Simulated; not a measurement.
# GaH₂ (doublet): from Hartree-Fock to the top rungs at distance Ga1–H2 = 3.504 Å, aug-cc-pVDZ

Aim: climb from Hartree-Fock through coupled cluster and multireference methods for GaH₂ (doublet) at one geometry and basis, and see what each rung misses.

Program: an electronic-structure code, Gaussian basis. Level of theory: aug-cc-pVDZ, core rule «outside noble gas», up to 14 orbitals frozen. These are calculated values, not measurements.

To be run: UHF; CCSD(T) on ROHF; CCSD(T) on UHF; BCCD(T) on ROHF; CISD; CCSDT(Q) on ROHF; CCSDT(Q) on UHF; CASSCF and MRCISD+Q, 3 electrons in 3 orbitals; CASSCF and NEVPT2, 3 electrons in 3 orbitals; CASSCF and MRCISD+Q, 5 electrons in 6 orbitals; CASSCF and NEVPT2, 5 electrons in 6 orbitals; Full CI.

17 further runs of the same task are left out: 5 for a known fault of the program, 10 that didn't finish, 2 set aside as unsound or not needed.

## Step 1: The geometry

The geometry derives from a PBE0/def2-TZVP stationary point (not a proven minimum). One bond is set to the value named and the two fragments are kept rigid. No spin-orbit coupling is included. The filled d shell of Ga may be among the frozen orbitals whatever the setting's name suggests; the logs give the count.

3 atoms, charge 0, spin multiplicity 2.

Atoms are counted from 1 here; the program's logs count them from 0.

Bond lengths: Ga1–H3 1.593 Å.

In the tables R marks a restricted open-shell determinant and U an unrestricted one; 'pair' is the active space of 3 electrons in 3 orbitals; 'valence' is the active space of 5 electrons in 6 orbitals; energies count from the table's Hartree-Fock row.

## Step 2: UHF

Input file in.yaml:

```yaml
crystal:
  periodic: [false, false, false]
  atoms:
    - {symbol: Ga, position_ang: [0.000000, -0.035557, 0.023302]}
    - {symbol: H, position_ang: [0.000000, 1.704114, -3.018335]}
    - {symbol: H, position_ang: [0.000000, 0.755517, 1.406414]}
basis:
  gaussian: {orbitals: aug-cc-pVDZ}
magnetization: {spin_polarized: true, initial_magnetization: 1}
hamiltonian: {xc: hf}
output: {orbitals: {seedname: orbitals}}
```

Command:

```
dft run in.yaml --threads 1 --pin off --events-out ev --progress --plain --max-ram 2393MiB
```

Output:

```text
Functional definition: HF
  name "HF"
  cite "Fock, Z. Phys. 61, 126 (1930) doi:10.1007/BF01340294"
  parent pbe
  exchange = exact_x
  correlation = 0
576 factors; integrals over basis functions are off by at most 5.3e-4 eV
mean field evaluation 1: about -52359.1700 eV, gradient 7.4e0 eV
mean field evaluation 2: about -52359.1706 eV, gradient 7.4e0 eV
mean field evaluation 4: about -52361.3953 eV, gradient 3.4e0 eV
mean field evaluation 8: about -52361.9198 eV, gradient 2.4e-1 eV
mean field evaluation 16: about -52356.6814 eV, gradient 9.4e0 eV
mean field evaluation 32: about -52361.8944 eV, gradient 2.7e-1 eV
mean field evaluation 64: about -52361.8215 eV, gradient 5.5e-1 eV
mean field evaluation 96: about -52359.5861 eV, gradient 3.3e0 eV
mean field -52361.92309923 eV, -1924.2651817105 hartree, gradient 1.1e-5 eV, S^2 0.839204; 1 other end points of the search recorded, 0 dependent functions left out
reference -52361.92309923 eV, -1924.2651817105 hartree; 17, 16 occupied and 37, 38 virtual orbitals, 576 factors
Total energy: -52361.92309923 eV, -1924.2651817105 hartree
```

It took 1.1 s on 1 thread of AMD EPYC 9R45, shared host.

From the report: ⟨S²⟩ of the determinant 0.839 (pure doublet: 0.75).

## Step 3: CCSD(T) on ROHF

Changes to in.yaml since step 2:

```diff
@@ -8,4 +8,3 @@
   gaussian: {orbitals: aug-cc-pVDZ}
-magnetization: {spin_polarized: true, initial_magnetization: 1}
-hamiltonian: {xc: hf}
-output: {orbitals: {seedname: orbitals}}
+magnetization: {spin_polarized: false, initial_magnetization: 1}
+correlation: {method: ccsd_t, electrons: outside_noble_gas}
```

Launched as before.

Output (excerpt; [...] marks lines left out):

```text
Functional definition: HF
  name "HF"
  cite "Fock, Z. Phys. 61, 126 (1930) doi:10.1007/BF01340294"
  parent pbe
[...]
576 factors; integrals over basis functions are off by at most 5.3e-4 eV
[...]
mean field -52361.90488379 eV, -1924.2645123053 hartree, gradient 1.8e-6 eV, S^2 0.750000; 4 other end points of the search recorded, 0 dependent functions left out
[...]
determinant -52361.90488379 eV, -1924.2645123053 hartree, with singles and doubles -52363.91074478 eV, -1924.3382263373 hartree
determinant -52355.05419184 eV, -1924.0127540196 hartree, with singles and doubles -52357.29919404 eV, -1924.0952563291 hartree
14 core orbitals not correlated: weight in the atoms' cores, before any rotation towards them, 0.999 or more for the frozen orbitals, at most 0.001 for the correlated occupied ones
reference -52361.90488379 eV, -1924.2645123053 hartree; 3, 2 occupied and 37, 38 virtual orbitals, 576 factors
second order -1.43232600 eV of doubles, -0.00207699 eV of singles
cycle   1  -1.99198682 eV  change   -4.4e-2 eV  update   1.6e-2
[...]
cycle  15  -1.99955477 eV  change   -4.5e-7 eV  update   2.8e-6
perturbative correction -0.02810505 eV, -0.0010328416 hartree
Total energy: -52363.93254361 eV, -1924.3390274293 hartree
```

It took 2 s on 1 thread of AMD EPYC 9R45, shared host.

From the report: correlation -2.0277 eV; T1 0.017; largest double amplitude 0.04.

## Step 4: CCSD(T) on UHF

Changes to in.yaml since step 3:

```diff
@@ -8,3 +8,3 @@
   gaussian: {orbitals: aug-cc-pVDZ}
-magnetization: {spin_polarized: false, initial_magnetization: 1}
+magnetization: {spin_polarized: true, initial_magnetization: 1}
 correlation: {method: ccsd_t, electrons: outside_noble_gas}
```

The command is unchanged.

Output (excerpt; [...] marks lines left out):

```text
Functional definition: HF
  name "HF"
  cite "Fock, Z. Phys. 61, 126 (1930) doi:10.1007/BF01340294"
  parent pbe
[...]
576 factors; integrals over basis functions are off by at most 5.3e-4 eV
[...]
mean field -52361.92309923 eV, -1924.2651817105 hartree, gradient 1.0e-6 eV, S^2 0.839204; 11 other end points of the search recorded, 0 dependent functions left out
determinant -52361.92309923 eV, -1924.2651817105 hartree, with singles and doubles -52363.90925465 eV, -1924.3381715759 hartree
determinant -52359.93652379 eV, -1924.1921764095 hartree, with singles and doubles -52361.64435565 eV, -1924.2549380727 hartree
determinant -52359.91971982 eV, -1924.1915588751 hartree, with singles and doubles -52361.57931931 eV, -1924.2525480315 hartree
determinant -52359.88061104 eV, -1924.1901216539 hartree, with singles and doubles -52361.53837080 eV, -1924.2510432013 hartree
determinant -52359.83602298 eV, -1924.1884830730 hartree, with singles and doubles -52361.47551600 eV, -1924.2487333303 hartree
14 core orbitals not correlated: weight in the atoms' cores, before any rotation towards them, 0.999 or more for the frozen orbitals, at most 0.001 for the correlated occupied ones
reference -52361.92309923 eV, -1924.2651817105 hartree; 3, 2 occupied and 37, 38 virtual orbitals, 576 factors
second order -1.37562028 eV of doubles, -0.00000000 eV of singles
cycle   1  -1.97488597 eV  change   -5.2e-2 eV  update   1.6e-2
[...]
cycle  15  -1.98029264 eV  change   -2.7e-6 eV  update   2.7e-6
perturbative correction -0.02832010 eV, -0.0010407446 hartree
Total energy: -52363.93171198 eV, -1924.3389968674 hartree
```

Wall time 3.5 s (1 thread of AMD EPYC 9R45, shared host).

From the report: ⟨S²⟩ of the determinant 0.839 (pure doublet: 0.75); correlation -2.0086 eV; T1 0.050; largest double amplitude 0.04.

## Step 5: BCCD(T) on ROHF

Changes to in.yaml since step 4:

```diff
@@ -8,3 +8,3 @@
   gaussian: {orbitals: aug-cc-pVDZ}
-magnetization: {spin_polarized: true, initial_magnetization: 1}
-correlation: {method: ccsd_t, electrons: outside_noble_gas}
+magnetization: {spin_polarized: false, initial_magnetization: 1}
+correlation: {method: bccd_t, electrons: outside_noble_gas}
```

The command is unchanged.

Output (excerpt; [...] marks lines left out):

```text
Functional definition: HF
  name "HF"
  cite "Fock, Z. Phys. 61, 126 (1930) doi:10.1007/BF01340294"
  parent pbe
[...]
576 factors; integrals over basis functions are off by at most 5.3e-4 eV
[...]
mean field -52361.90488379 eV, -1924.2645123053 hartree, gradient 1.8e-6 eV, S^2 0.750000; 4 other end points of the search recorded, 0 dependent functions left out
[...]
determinant -52361.90488379 eV, -1924.2645123053 hartree, with singles and doubles -52363.91074478 eV, -1924.3382263373 hartree
determinant -52355.05419184 eV, -1924.0127540196 hartree, with singles and doubles -52357.29919404 eV, -1924.0952563291 hartree
14 core orbitals not correlated: weight in the atoms' cores, before any rotation towards them, 0.999 or more for the frozen orbitals, at most 0.001 for the correlated occupied ones
reference -52361.90488379 eV, -1924.2645123053 hartree; 3, 2 occupied and 37, 38 virtual orbitals, 576 factors
second order -1.43232600 eV of doubles, -0.00207699 eV of singles
cycle   1  -1.99310756 eV  change   -4.5e-2 eV  update   1.6e-2
[...]
cycle  15  -1.99886702 eV  change   -7.2e-7 eV  update   3.8e-6
perturbative correction -0.02878062 eV, -0.0010576683 hartree
Total energy: -52363.93253143 eV, -1924.3390269818 hartree
```

Wall time 2.4 s (1 thread of AMD EPYC 9R45, shared host).

From the report: correlation -2.0276 eV; largest double amplitude 0.04.

## Step 6: CISD

Changes to in.yaml since step 5:

```diff
@@ -9,2 +9,2 @@
 magnetization: {spin_polarized: false, initial_magnetization: 1}
-correlation: {method: bccd_t, electrons: outside_noble_gas}
+correlation: {active_space: {ras: {orbitals: [2, 1, 37], electrons: 5, max_holes: 2, max_particles: 2}, fixed_orbitals: true}}
```

Same command.

Output:

```text
Functional definition: HF
  name "HF"
  cite "Fock, Z. Phys. 61, 126 (1930) doi:10.1007/BF01340294"
  parent pbe
  exchange = exact_x
  correlation = 0
576 factors; integrals over basis functions are off by at most 5.3e-4 eV
mean field evaluation 1: about -52358.9481 eV, gradient 8.3e0 eV
mean field evaluation 2: about -52358.9487 eV, gradient 8.3e0 eV
mean field evaluation 4: about -52361.2834 eV, gradient 4.7e0 eV
mean field evaluation 8: about -52361.9036 eV, gradient 3.0e-1 eV
mean field evaluation 16: about -52355.0066 eV, gradient 3.4e0 eV
mean field evaluation 32: about -52359.1884 eV, gradient 1.0e1 eV
mean field -52361.90488379 eV, -1924.2645123053 hartree, gradient 1.8e-6 eV, S^2 0.750000; 4 other end points of the search recorded, 0 dependent functions left out
reference -52361.90488379 eV, -1924.2645123053 hartree; 17, 16 occupied and 37, 38 virtual orbitals, 576 factors
state -52363.84966481 eV, -1924.3359816895 hartree
Total energy: -52363.84966481 eV, -1924.3359816895 hartree
```

It took 0.9 s on 1 thread of AMD EPYC 9R45, shared host.

From the report: 8,934 determinants.

## Step 7: CCSDT(Q) on ROHF

Changes to in.yaml since step 6:

```diff
@@ -9,2 +9,2 @@
 magnetization: {spin_polarized: false, initial_magnetization: 1}
-correlation: {active_space: {ras: {orbitals: [2, 1, 37], electrons: 5, max_holes: 2, max_particles: 2}, fixed_orbitals: true}}
+correlation: {method: ccsdt_q, electrons: outside_noble_gas}
```

Same command.

Output (excerpt; [...] marks lines left out):

```text
Functional definition: HF
  name "HF"
  cite "Fock, Z. Phys. 61, 126 (1930) doi:10.1007/BF01340294"
  parent pbe
[...]
955 factors; integrals over basis functions are off by at most 2.6e-7 eV
[...]
mean field -52361.90492413 eV, -1924.2645137877 hartree, gradient 1.8e-6 eV, S^2 0.750000; 4 other end points of the search recorded, 0 dependent functions left out
[...]
determinant -52361.90492413 eV, -1924.2645137877 hartree, with singles and doubles -52363.91079159 eV, -1924.3382280572 hartree
determinant -52355.05422411 eV, -1924.0127552059 hartree, with singles and doubles -52357.29922920 eV, -1924.0952576210 hartree
14 core orbitals not correlated: weight in the atoms' cores, before any rotation towards them, 0.999 or more for the frozen orbitals, at most 0.001 for the correlated occupied ones
reference -52361.90492413 eV, -1924.2645137877 hartree; 3, 2 occupied and 37, 38 virtual orbitals, 955 factors
second order -1.43233232 eV of doubles, -0.00207698 eV of singles
cycle   1  -1.80345899 eV  change   -3.7e-1 eV  update   6.4e-2
[...]
cycle  21  -2.03720170 eV  change    2.5e-7 eV  update   3.9e-7
perturbative correction -0.00091746 eV, -0.0000337162 hartree
Total energy: -52363.94304329 eV, -1924.3394132854 hartree
```

Wall time 7.5 s (1 thread of AMD EPYC 9R45, shared host).

From the report: correlation -2.0381 eV; T1 0.018; largest double amplitude 0.05.

## Step 8: CCSDT(Q) on UHF

Changes to in.yaml since step 7:

```diff
@@ -8,3 +8,3 @@
   gaussian: {orbitals: aug-cc-pVDZ}
-magnetization: {spin_polarized: false, initial_magnetization: 1}
+magnetization: {spin_polarized: true, initial_magnetization: 1}
 correlation: {method: ccsdt_q, electrons: outside_noble_gas}
```

The command is unchanged.

Output (excerpt; [...] marks lines left out):

```text
Functional definition: HF
  name "HF"
  cite "Fock, Z. Phys. 61, 126 (1930) doi:10.1007/BF01340294"
  parent pbe
[...]
955 factors; integrals over basis functions are off by at most 2.6e-7 eV
[...]
mean field -52361.92313932 eV, -1924.2651831838 hartree, gradient 9.3e-7 eV, S^2 0.839203; 13 other end points of the search recorded, 0 dependent functions left out
determinant -52361.92313932 eV, -1924.2651831838 hartree, with singles and doubles -52363.91141823 eV, -1924.3382510860 hartree
determinant -52360.56603591 eV, -1924.2153105531 hartree, with singles and doubles -52361.95592967 eV, -1924.2663882071 hartree
determinant -52359.93656416 eV, -1924.1921778930 hartree, with singles and doubles -52361.64417012 eV, -1924.2549312547 hartree
determinant -52359.91976070 eV, -1924.1915603773 hartree, with singles and doubles -52361.58045168 eV, -1924.2525896451 hartree
determinant -52359.88065143 eV, -1924.1901231384 hartree, with singles and doubles -52361.54108013 eV, -1924.2511427675 hartree
determinant -52359.83606355 eV, -1924.1884845640 hartree, with singles and doubles -52361.46353664 eV, -1924.2482930968 hartree
determinant -52359.44183426 eV, -1924.1739969046 hartree, with singles and doubles -52362.55833914 eV, -1924.2885263465 hartree
14 core orbitals not correlated: weight in the atoms' cores, before any rotation towards them, 0.999 or more for the frozen orbitals, at most 0.001 for the correlated occupied ones
reference -52361.92313932 eV, -1924.2651831838 hartree; 3, 2 occupied and 37, 38 virtual orbitals, 955 factors
second order -1.37562679 eV of doubles, -0.00000000 eV of singles
cycle   1  -1.73471153 eV  change   -3.6e-1 eV  update   6.6e-2
[...]
cycle  22  -2.01813903 eV  change    2.6e-8 eV  update   4.1e-7
perturbative correction -0.00090880 eV, -0.0000333979 hartree
Total energy: -52363.94218715 eV, -1924.3393818231 hartree
```

Wall time 9.5 s (1 thread of AMD EPYC 9R45, shared host).

From the report: ⟨S²⟩ of the determinant 0.839 (pure doublet: 0.75); correlation -2.0190 eV; T1 0.050; largest double amplitude 0.04.

[end of part 1 of 2]
